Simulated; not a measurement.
**In2O3: a line through a two-coordinate scan**

One line of a two-coordinate grid on In₂O₃ (R-3c, No. 167; 10 atoms in the cell): normal strain along z is varied, at engineering shear strain xy = −22.0 %.

Method: DFT PBEsol, scalar-relativistic, plane waves, PAW.

### 1 Starting point

Symmetry: R-3c, No. 167, trigonal system. Conventional cell: a = 5.512 Å, b = 5.512 Å, c = 14.534 Å, α = 90.00°, β = 90.00°, γ = 120.00°. Around In (site symmetry 3) lie 6 O at 2.13 to 2.26 Å. O (site symmetry 2) is surrounded by 4 In at 2.13 to 2.26 Å.

As a file:

```cif
data_structure
_symmetry_space_group_name_H-M 'R-3c:H'
_symmetry_Int_Tables_number 167
_cell_length_a 5.5120
_cell_length_b 5.5120
_cell_length_c 14.5336
_cell_angle_alpha 90.000
_cell_angle_beta 90.000
_cell_angle_gamma 120.000
_cell_volume 382.40
loop_
_atom_site_label
_atom_site_type_symbol
_atom_site_symmetry_multiplicity
_atom_site_Wyckoff_symbol
_atom_site_fract_x
_atom_site_fract_y
_atom_site_fract_z
_atom_site_occupancy
In1 In 12 c 0.66667 0.33333 0.19079 1
O1 O 18 e 0.62917 0.66667 0.41667 1
```

It is the result of an earlier relaxation at this level (volume 12.75 Å³/atom; gap on the mesh: 1.12 eV).

### 2 The scan

The energy is mapped over two homogeneous strains (x along [1 0 0], y along [1 2 0], z along [0 0 1] of the conventional cell).

First coordinate, engineering shear strain xy: 7 values from −22.0 %. Second coordinate, normal strain along z: 7 values from −7.00 %.

Nothing else is relaxed (fractional coordinates fixed). Energies count from the relaxed crystal. Points are written as (first, second).

### 3 Grid point (−22.0 %, −7.00 %)

Contents of input.yaml:

```yaml
crystal:
  lattice:
    - [2.5809678326, 1.2880160145, 4.5054112629]
    - [-2.9310264871, 1.8943353897, 4.5054112629]
    - [0.3500586545, -3.1823514043, 4.5054112629]
  atoms:
    - { symbol: In, position: [0.3574536553, 0.3574536553, 0.3574536553] }
    - { symbol: In, position: [0.1425463447, 0.1425463447, 0.1425463447] }
    - { symbol: In, position: [0.6425463447, 0.6425463447, 0.6425463447] }
    - { symbol: In, position: [0.8574536553, 0.8574536553, 0.8574536553] }
    - { symbol: O, position: [0.5458387896, 0.9541612104, 0.25] }
    - { symbol: O, position: [0.25, 0.5458387896, 0.9541612104] }
    - { symbol: O, position: [0.9541612104, 0.25, 0.5458387896] }
    - { symbol: O, position: [0.4541612104, 0.0458387896, 0.75] }
    - { symbol: O, position: [0.75, 0.4541612104, 0.0458387896] }
    - { symbol: O, position: [0.0458387896, 0.75, 0.4541612104] }
basis:
  ecutwfc: 520.0
kpoints:
  mp_grid: { grid: [6, 6, 6] }
hamiltonian:
  xc: pbesol
scf:
  occupations: { method: gaussian, width: 0.05 }
output:
  forces: true
  stress: true
  eigenvalues: true
```

The run is started by

```console
$ dft run input.yaml --threads 2 --pin off --max-ram 4096MiB --backend cpu --events-out ev --progress --plain --runs-dir out
```

What it wrote, cut to the lines that bear on the results:

```text
Warning: RAYON_NUM_THREADS=2 ignored (pool sized by the plan → 2); use --threads N
[...]
Pseudopotentials: kind: paw
Pseudopotential: In, paw, valence charge 13, recommended cutoff 420 eV (normal), In.paw
Pseudopotential: O, paw, valence charge 6, recommended cutoff 420 eV (normal), O.paw
Functional definition: PBEsol
[...]
Crystal: 10 atoms, lattice volume = 117.110 Å³
Basis set: ecut = 520 eV, 3159 PW (Γ), exchange–correlation on 80×90×90 points (8 copies of the dense FFT grid, shifted against one another)
Bands: 54, of which v1, the nominal top of the filled ones, is band 44 counted from 1 (43 counted from 0)
Symmetry: 2 space group operations
Space group: P-1 (ITA 2), of the structure as read, at distance tolerance 4.9e-5 Å
k-points: 112 of 216
[...]
SCF iter   1: F=—  HF=-25465.120327 eV  |F-HF|=—  |Δ(HF+E_count)|=         —  Δρ=1.61e-2  dr2=2.40e-1  ethr=1.77e-3  ⟨swp⟩=6.5  Hψ=27053  notcnv=0  defer=73
[...]
SCF iter   6: F=-25465.052248 eV  HF=-25465.052248 eV  |F-HF|=1.68e-8  |Δ(HF+E_count)|=   2.76e-7  Δρ=6.85e-6  dr2=5.89e-8  ethr=1.14e-10  ⟨swp⟩=10.8  Hψ=27344  notcnv=0
[...]
SCF converged after 6 iterations
Free energy (F): -25465.052248 eV
[...]
E sigma→0 (E₀):  -25465.052248 eV
Fermi energy:    11.066623 eV
[...]
--- Forces (eV/Å), atoms counted from 1 ---
  atom   1  In     0.98649020    -1.00953893     0.74525017
  atom   2  In    -1.93603105    -1.59610896    -0.56677834
  atom   3  In    -0.98649020     1.00953893    -0.74525017
  atom   4  In     1.93603105     1.59610896     0.56677834
  atom   5  O     -0.24995001    -1.62714377     1.31635998
  atom   6  O     -0.68058417    -0.98648734    -0.75083169
  atom   7  O     -0.28263148    -1.03515531    -0.43044310
  atom   8  O      0.24995001     1.62714377    -1.31635998
[...]
--- Stress (GPa, compression-positive) ---
       20.326094      23.525625       0.051831
       23.525624      17.970365      -0.244254
        0.051831      -0.244254      26.453236
  P = ⅓ Tr σ = 21.5832 GPa (215.832 kbar)
--- Band table (eV; the first three rows and the last of 112) ---
[...]
```

Wall time 16 s (2 threads of Intel Xeon Platinum 8375C at 2.90GHz (Ice Lake), shared host); peak memory 0.97 GiB.

Energy on the map's scale: 258 meV/atom.

### 4 Grid point (−22.0 %, −4.67 %)

Edit input.yaml of step 3 so:

```diff
@@ -2,5 +2,5 @@
   lattice:
-    - [2.5809678326, 1.2880160145, 4.5054112629]
-    - [-2.9310264871, 1.8943353897, 4.5054112629]
-    - [0.3500586545, -3.1823514043, 4.5054112629]
+    - [2.5809678326, 1.2880160145, 4.6182887709]
+    - [-2.9310264871, 1.8943353897, 4.6182887709]
+    - [0.3500586545, -3.1823514043, 4.6182887709]
   atoms:
```

The run is started by

```console
$ dft run input.yaml --threads 2 --pin off --max-ram 4096MiB --backend cpu --events-out ev --progress --plain --runs-dir out
```

What it wrote, cut to the lines that bear on the results:

```text
[...]
SCF converged after 6 iterations
Free energy (F): -25465.460966 eV
[...]
E sigma→0 (E₀):  -25465.460966 eV
Fermi energy:    10.587981 eV
[...]
--- Forces (eV/Å), atoms counted from 1 ---
  atom   1  In     0.95970960    -1.03754911     0.31249538
  atom   2  In    -1.89466154    -1.60007555    -0.13879562
  atom   3  In    -0.95970960     1.03754911    -0.31249538
  atom   4  In     1.89466154     1.60007555     0.13879562
  atom   5  O     -0.32508512    -1.51894015     1.24362850
  atom   6  O     -0.63875898    -0.96148121    -0.71152605
  atom   7  O     -0.19478134    -0.78296568    -0.39954481
  atom   8  O      0.32508512     1.51894015    -1.24362850
[...]
--- Stress (GPa, compression-positive) ---
       16.150424      22.215002       0.223399
       22.215001      13.465137      -0.219318
        0.223400      -0.219318      18.333284
  P = ⅓ Tr σ = 15.9829 GPa (159.829 kbar)
--- Band table (eV; the first three rows and the last of 112) ---
[...]
```

Run time: 18 s. Hardware: 2 threads of Intel Xeon Platinum 8375C at 2.90GHz (Ice Lake), shared host; peak memory 0.99 GiB.

On the map this point reads 217 meV/atom.

### 5 Point (−22.0 %, −2.33 %)

Edit input.yaml of step 4 so:

```diff
@@ -2,5 +2,5 @@
   lattice:
-    - [2.5809678326, 1.2880160145, 4.6182887709]
-    - [-2.9310264871, 1.8943353897, 4.6182887709]
-    - [0.3500586545, -3.1823514043, 4.6182887709]
+    - [2.5809678326, 1.2880160145, 4.7316507317]
+    - [-2.9310264871, 1.8943353897, 4.7316507317]
+    - [0.3500586545, -3.1823514043, 4.7316507317]
   atoms:
```

The run is started by

```console
$ dft run input.yaml --threads 2 --pin off --max-ram 4096MiB --backend cpu --events-out ev --progress --plain --runs-dir out
```

What it wrote, cut to the lines that bear on the results:

```text
Warning: RAYON_NUM_THREADS=2 ignored (pool sized by the plan → 2); use --threads N
[...]
[... 4 set-up lines as earlier in the session ...]
[...]
Crystal: 10 atoms, lattice volume = 122.991 Å³
Basis set: ecut = 520 eV, 3313 PW (Γ), exchange–correlation on 90×90×90 points (8 copies of the dense FFT grid, shifted against one another)
Bands: 54, of which v1, the nominal top of the filled ones, is band 44 counted from 1 (43 counted from 0)
[... 1 set-up line as earlier in the session ...]
Space group: P-1 (ITA 2), of the structure as read, at distance tolerance 5.0e-5 Å
k-points: 112 of 216
[...]
SCF iter   1: F=—  HF=-25465.800977 eV  |F-HF|=—  |Δ(HF+E_count)|=         —  Δρ=1.61e-2  dr2=2.58e-1  ethr=1.77e-3  ⟨swp⟩=6.4  Hψ=26254  notcnv=0  defer=66
[...]
SCF converged after 8 iterations
Free energy (F): -25465.729706 eV
[...]
E sigma→0 (E₀):  -25465.729706 eV
Fermi energy:    10.129803 eV
[...]
--- Forces (eV/Å), atoms counted from 1 ---
  atom   1  In     0.93363245    -1.04851467    -0.03990178
  atom   2  In    -1.85110598    -1.58746441     0.20870207
  atom   3  In    -0.93363245     1.04851467     0.03990178
  atom   4  In     1.85110598     1.58746441    -0.20870207
  atom   5  O     -0.37156405    -1.41247782     1.16940425
  atom   6  O     -0.60667543    -0.91730425    -0.67104829
  atom   7  O     -0.12785052    -0.57383623    -0.36858950
  atom   8  O      0.37156405     1.41247782    -1.16940425
[...]
--- Stress (GPa, compression-positive) ---
       12.517577      20.980307       0.388314
       20.980307       9.551078      -0.194697
        0.388314      -0.194697      11.026315
  P = ⅓ Tr σ = 11.0317 GPa (110.317 kbar)
--- Band table (eV; the first three rows and the last of 112) ---
[...]
```

It took 20 s on 2 threads of Intel Xeon Platinum 8375C at 2.90GHz (Ice Lake), shared host; peak memory 1 GiB.

On the map this point reads 190 meV/atom.

### 6 Point (−22.0 %, 0.00 %)

Edit input.yaml of step 5 so:

```diff
@@ -2,5 +2,5 @@
   lattice:
-    - [2.5809678326, 1.2880160145, 4.7316507317]
-    - [-2.9310264871, 1.8943353897, 4.7316507317]
-    - [0.3500586545, -3.1823514043, 4.7316507317]
+    - [2.5809678326, 1.2880160145, 4.8445282397]
+    - [-2.9310264871, 1.8943353897, 4.8445282397]
+    - [0.3500586545, -3.1823514043, 4.8445282397]
   atoms:
```

The run is started by

```console
$ dft run input.yaml --threads 2 --pin off --max-ram 4096MiB --backend cpu --events-out ev --progress --plain --runs-dir out
```

What it wrote, cut to the lines that bear on the results:

```text
Warning: RAYON_NUM_THREADS=2 ignored (pool sized by the plan → 2); use --threads N
[...]
[... 4 set-up lines as earlier in the session ...]
[...]
Crystal: 10 atoms, lattice volume = 125.925 Å³
Basis set: ecut = 520 eV, 3383 PW (Γ), exchange–correlation on 90×90×90 points (8 copies of the dense FFT grid, shifted against one another)
Bands: 54, of which v1, the nominal top of the filled ones, is band 44 counted from 1 (43 counted from 0)
[... 2 set-up lines as earlier in the session ...]
k-points: 112 of 216
[...]
SCF iter   1: F=—  HF=-25465.944077 eV  |F-HF|=—  |Δ(HF+E_count)|=         —  Δρ=1.61e-2  dr2=2.68e-1  ethr=1.77e-3  ⟨swp⟩=6.3  Hψ=25728  notcnv=0  defer=44
[...]
SCF iter   8: F=-25465.870853 eV  HF=-25465.870853 eV  |F-HF|=3.64e-8  |Δ(HF+E_count)|=   8.09e-8  Δρ=6.63e-6  dr2=4.87e-8  ethr=1.14e-10  ⟨swp⟩=10.4  Hψ=22361  notcnv=0
[...]
SCF converged after 8 iterations
Free energy (F): -25465.870853 eV
[...]
E sigma→0 (E₀):  -25465.870853 eV
Fermi energy:    9.694363 eV
[...]
--- Forces (eV/Å), atoms counted from 1 ---
  atom   1  In     0.90829800    -1.04466377    -0.31736815
  atom   2  In    -1.80588024    -1.56065479     0.48116070
  atom   3  In    -0.90829800     1.04466377     0.31736815
  atom   4  In     1.80588024     1.56065479    -0.48116070
  atom   5  O     -0.39285411    -1.30915087     1.09465201
  atom   6  O     -0.58326160    -0.85756916    -0.62994093
  atom   7  O     -0.07962802    -0.40459094    -0.33795443
  atom   8  O      0.39285411     1.30915087    -1.09465201
[...]
--- Stress (GPa, compression-positive) ---
        9.390165      19.825154       0.543458
       19.825155       6.187723      -0.170954
        0.543458      -0.170954       4.509019
  P = ⅓ Tr σ = 6.6956 GPa (66.956 kbar)
--- Band table (eV; the first three rows and the last of 112) ---
[...]
```

Run time: 21 s. Hardware: 2 threads of Intel Xeon Platinum 8375C at 2.90GHz (Ice Lake), shared host; peak memory 1 GiB.

Energy on the map's scale: 176 meV/atom.

### 7 The run at (−22.0 %, 2.33 %)

Edit input.yaml of step 6 so:

```diff
@@ -2,5 +2,5 @@
   lattice:
-    - [2.5809678326, 1.2880160145, 4.8445282397]
-    - [-2.9310264871, 1.8943353897, 4.8445282397]
-    - [0.3500586545, -3.1823514043, 4.8445282397]
+    - [2.5809678326, 1.2880160145, 4.9574057477]
+    - [-2.9310264871, 1.8943353897, 4.9574057477]
+    - [0.3500586545, -3.1823514043, 4.9574057477]
   atoms:
```

The run is started by

```console
$ dft run input.yaml --threads 2 --pin off --max-ram 4096MiB --backend cpu --events-out ev --progress --plain --runs-dir out
```

What it wrote, cut to the lines that bear on the results:

```text
[...]
SCF converged after 9 iterations
Free energy (F): -25465.899003 eV
[...]
E sigma→0 (E₀):  -25465.899003 eV
Fermi energy:    9.278582 eV
[...]
--- Forces (eV/Å), atoms counted from 1 ---
  atom   1  In     0.88341946    -1.02841956    -0.52898484
  atom   2  In    -1.75927401    -1.52211725     0.68773687
  atom   3  In    -0.88341946     1.02841956     0.52898484
  atom   4  In     1.75927401     1.52211725    -0.68773687
  atom   5  O     -0.39294480    -1.20904621     1.01939344
  atom   6  O     -0.56712115    -0.78511841    -0.58821740
  atom   7  O     -0.04724547    -0.26952992    -0.30760548
  atom   8  O      0.39294480     1.20904621    -1.01939344
[...]
--- Stress (GPa, compression-positive) ---
        6.690958      18.738000       0.688280
       18.738001       3.292135      -0.148136
        0.688280      -0.148136      -1.325105
  P = ⅓ Tr σ = 2.8860 GPa (28.860 kbar)
--- Band table (eV; the first three rows and the last of 112) ---
[...]
```

It took 24 s on 2 threads of Intel Xeon Platinum 8375C at 2.90GHz (Ice Lake), shared host; peak memory 1 GiB.

On the map this point reads 173 meV/atom.

[end of part 1 of 2]
